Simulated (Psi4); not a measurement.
# BrCl (bromine chloride) at BHLYP/def2-TZVPPD

Aim: the vertical electron affinity of BrCl (bromine chloride) at BHLYP/def2-TZVPPD, from 2 runs. 

The results are computed with Psi4 1.11.

10 further runs of the same task are left out: 7 that didn't finish, 3 set aside as unsound or not needed.

**Experimental background.**

From NIST CCCBDB, for the gas: dipole moment 0.52 D.

How close the calculation comes is told below.

### Step 1. The system as given

The species is BrCl (2 atoms), meant as a singlet with charge 0. As SMILES, `ClBr`. Geometry: the measured bond length.

Bond lengths: Cl1–Br2 2.136 Å.

### Step 2. Energy and forces at BHLYP/def2-TZVPPD

Input file job.json:

```json
{
  "schema_name": "qcschema_input",
  "schema_version": 1,
  "molecule": {
    "schema_name": "qcschema_molecule",
    "schema_version": 2,
    "symbols": ["Cl", "Br"],
    "geometry": [0.0, 0.0, 0.0, 0.0, 0.0, 4.03657783],
    "molecular_charge": 0,
    "molecular_multiplicity": 1,
    "fix_symmetry": "c1"
  },
  "driver": "gradient",
  "model": {
    "method": "bhhlyp",
    "basis": "def2-TZVPPD"
  },
  "keywords": {
    "puream": true,
    "e_convergence": 1e-09,
    "d_convergence": 1e-08,
    "scf_type": "pk",
    "dft_radial_points": 99,
    "dft_spherical_points": 590,
    "scf_properties": ["MAYER_INDICES", "WIBERG_LOWDIN_INDICES", "DIPOLE"]
  }
}
```

The run is started by

```
psi4 --qcschema job.json -n 1 --memory 1600MB
```

stdout:

```text
[...]
  Running in c1 symmetry.
[...]
  Nuclear repulsion =  147.402087872042841
[...]
  Multiplicity = 1
[...]
  Nalpha       = 26
  Nbeta        = 26
[...]
    Number of basis functions: 108
[...]
   @RKS iter   1: -3034.09083663109823   -1.43204e+00   1.27086e-02 DIIS/ADIIS
[...]
   @RKS iter  11: -3034.33717026994009   -3.63798e-12   7.86879e-10 DIIS
[...]
    Orbital Energies [Eh]
    ---------------------
    Doubly Occupied:
       1A   -485.653837     2A   -102.842220     3A    -63.571252
       4A    -57.213542     5A    -57.208932     6A    -57.208932
       7A     -9.926720     8A     -9.187890     9A     -7.579043
      10A     -7.570436    11A     -7.570436    12A     -6.938988
      13A     -6.923283    14A     -6.923283    15A     -2.912906
      16A     -2.907741    17A     -2.907741    18A     -2.893321
      19A     -2.893321    20A     -1.009096    21A     -0.846321
      22A     -0.503856    23A     -0.455376    24A     -0.455376
      25A     -0.352432    26A     -0.352432
[...]
  @RKS Final Energy: -3034.33717026994009
   => Energetics <=
    Nuclear Repulsion Energy =            147.4020878720428414
    One-Electron Energy =               -4510.7000088513368610
    Two-Electron Energy =                1389.9723393758281418
    DFT Exchange-Correlation Energy =     -61.0115886664743101
    Empirical Dispersion Energy =           0.0000000000000000
    VV10 Nonlocal Energy =                  0.0000000000000000
    Total Energy =                      -3034.3371702699400885
[...]
 Multipole Moments:
 ------------------------------------------------------------------------------------
     Multipole            Electronic (a.u.)      Nuclear  (a.u.)        Total (a.u.)
 ------------------------------------------------------------------------------------
 L = 1.  Multiply by 2.5417464519 to convert [e a0] to [Debye]
 Dipole X            :         -0.0000000            0.0000000           -0.0000000
 Dipole Y            :          0.0000000            0.0000000            0.0000000
 Dipole Z            :          4.3605205           -4.1717849            0.1887356
 Magnitude           :                                                    0.1887356
[...]
  -Total Gradient:
     Atom            X                  Y                   Z
    ------   -----------------  -----------------  -----------------
       1       -0.000000000001     0.000000000001    -0.000752525450
       2        0.000000000003    -0.000000000001     0.000748907789
[...]
```

The result, in JSON:

```text
{
 "driver": "gradient",
 "model": {
  "method": "bhhlyp",
  "basis": "def2-TZVPPD"
 },
 "success": true,
 "return_result": [-8.962030725838348e-13, 1.488817153689853e-12, -0.0007525254499188977, 2.7705040123658742e-12, -1.3626991889917291e-12, 0.0007489077887522233],
 "properties": {
  "calcinfo_nbasis": 108,
  "calcinfo_nmo": 108,
  "calcinfo_nalpha": 26,
  "calcinfo_nbeta": 26,
  "calcinfo_natom": 2,
  "nuclear_repulsion_energy": 147.40208787204284,
  "return_energy": -3034.33717026994,
  "return_gradient": [-8.962030725838348e-13, 1.488817153689853e-12, -0.0007525254499188977, 2.7705040123658742e-12, -1.3626991889917291e-12, 0.0007489077887522233],
  "scf_one_electron_energy": -4510.700008851337,
  "scf_two_electron_energy": 1389.9723393758281,
  "scf_xc_energy": -61.01158866647431,
  "scf_dipole_moment": [-5.960468129875015e-11, 8.131813005806254e-11, 0.18873555655397745],
  "scf_total_energy": -3034.33717026994,
  "scf_total_gradient": [-8.962030725838348e-13, 1.488817153689853e-12, -0.0007525254499188977, 2.7705040123658742e-12, -1.3626991889917291e-12, 0.0007489077887522233],
  "scf_iterations": 11
 }
}
```

Wall time 54 s (1 thread of AMD EPYC, shared host); peak memory 0.6 GiB.

### Step 3. The doublet anion at the same level

Input file brcl.py:

```python
import psi4

psi4.set_memory(1600000000)
psi4.set_num_threads(1)
psi4.set_output_file('psi4.out', False)

m = psi4.geometry("""
-1 2
Cl     0.000000     0.000000     0.000000
Br     0.000000     0.000000     2.136065
units angstrom
symmetry c1
""")

options = {'basis': 'def2-TZVPPD', 'reference': 'uks', 'puream': True, 'e_convergence': 1e-09, 'd_convergence': 1e-08, 'scf_type': 'pk', 'dft_radial_points': 99, 'dft_spherical_points': 590, 'maxiter': 100}
psi4.set_options(options)

E = psi4.gradient('bhhlyp', molecule=m)
print('gradient / Eh bohr^-1')
print(E.np.round(6))
```

The run is started by

```
python brcl.py
```

psi4.out:

```text
[...]
  Running in c1 symmetry.
[...]
  Nuclear repulsion =  147.402087646513593
[...]
  Multiplicity = 2
[...]
  Nalpha       = 27
  Nbeta        = 26
[...]
    Number of basis functions: 108
[...]
   @UKS iter   1: -3034.02032252600793   -1.36153e+00   1.36496e-02 DIIS/ADIIS
[...]
   @UKS iter  13: -3034.37912009011279   -9.09495e-13   2.81139e-09 DIIS
[...]
   @S^2 Observed:                7.548783684E-01
[...]
    Orbital Energies [Eh]
    ---------------------
    Alpha Occupied:
       1A   -485.371833     2A   -102.557227     3A    -63.290827
       4A    -56.932907     5A    -56.928761     6A    -56.928761
       7A     -9.646432     8A     -8.910348     9A     -7.300707
      10A     -7.290176    11A     -7.290176    12A     -6.659365
      13A     -6.647315    14A     -6.647315    15A     -2.631831
      16A     -2.628127    17A     -2.628127    18A     -2.619099
      19A     -2.619099    20A     -0.759458    21A     -0.604856
      22A     -0.279550    23A     -0.209503    24A     -0.209503
      25A     -0.107954    26A     -0.107954    27A      0.000742
    Alpha Virtual:
[...]
  @UKS Final Energy: -3034.37912009011279
   => Energetics <=
    Nuclear Repulsion Energy =            147.4020876465135927
    One-Electron Energy =               -4524.8967816411004605
    Two-Electron Energy =                1404.2839605603066957
    DFT Exchange-Correlation Energy =     -61.1683866558325988
    Empirical Dispersion Energy =           0.0000000000000000
    VV10 Nonlocal Energy =                  0.0000000000000000
    Total Energy =                      -3034.3791200901127922
[...]
 Multipole Moments:
 ------------------------------------------------------------------------------------
     Multipole            Electronic (a.u.)      Nuclear  (a.u.)        Total (a.u.)
 ------------------------------------------------------------------------------------
 L = 1.  Multiply by 2.5417464519 to convert [e a0] to [Debye]
 Dipole X            :          0.0000000            0.0000000            0.0000000
 Dipole Y            :          0.0000000            0.0000000            0.0000000
 Dipole Z            :          4.7085742           -4.1717849            0.5367893
 Magnitude           :                                                    0.5367893
[...]
  -Total Gradient:
     Atom            X                  Y                   Z
    ------   -----------------  -----------------  -----------------
       1        0.000000000002     0.000000000001     0.136221358149
       2       -0.000000000004     0.000000000000    -0.136224940710
[...]
```

Standard output:

```text
gradient / Eh bohr^-1
[[ 0.        0.        0.136221]
 [-0.        0.       -0.136225]]
```

It took 72 s on 1 thread of AMD EPYC, shared host; peak memory 0.58 GiB.

### Step 4. Summary of results

Level: BHLYP/def2-TZVPPD.

| quantity | value |
| --- | --- |
| singlet BrCl: total energy | -3034.33717 Eh |
| singlet BrCl: dipole moment | 0.48 D |
| singlet BrCl: HOMO energy | -9.59 eV |
| singlet BrCl: LUMO energy | -2.36 eV |
| singlet BrCl: HOMO–LUMO gap | 7.23 eV |
| singlet BrCl: largest force on an atom | 0.039 eV/Å |
| doublet anion: total energy | -3034.37912 Eh |
| doublet anion: HOMO energy (highest over α and β) | 0.02 eV |
| doublet anion: LUMO energy (lowest over α and β) | 3.81 eV |
| doublet anion: ⟨S²⟩ | 0.755 |
| doublet anion: largest force on an atom | 7.005 eV/Å |
| vertical electron affinity (to the doublet anion) | 1.142 eV |

What this shows: At fixed nuclei the extra electron is bound by 1.14 eV (110 kJ/mol). At BHLYP/def2-TZVPPD: The measured dipole moment is 0.52 D (NIST CCCBDB); the computed value is 0.04 D (8 %) too low. The HOMO (doublet anion) lies at positive energy, 0.02 eV; only total energies tell whether the electron is bound.
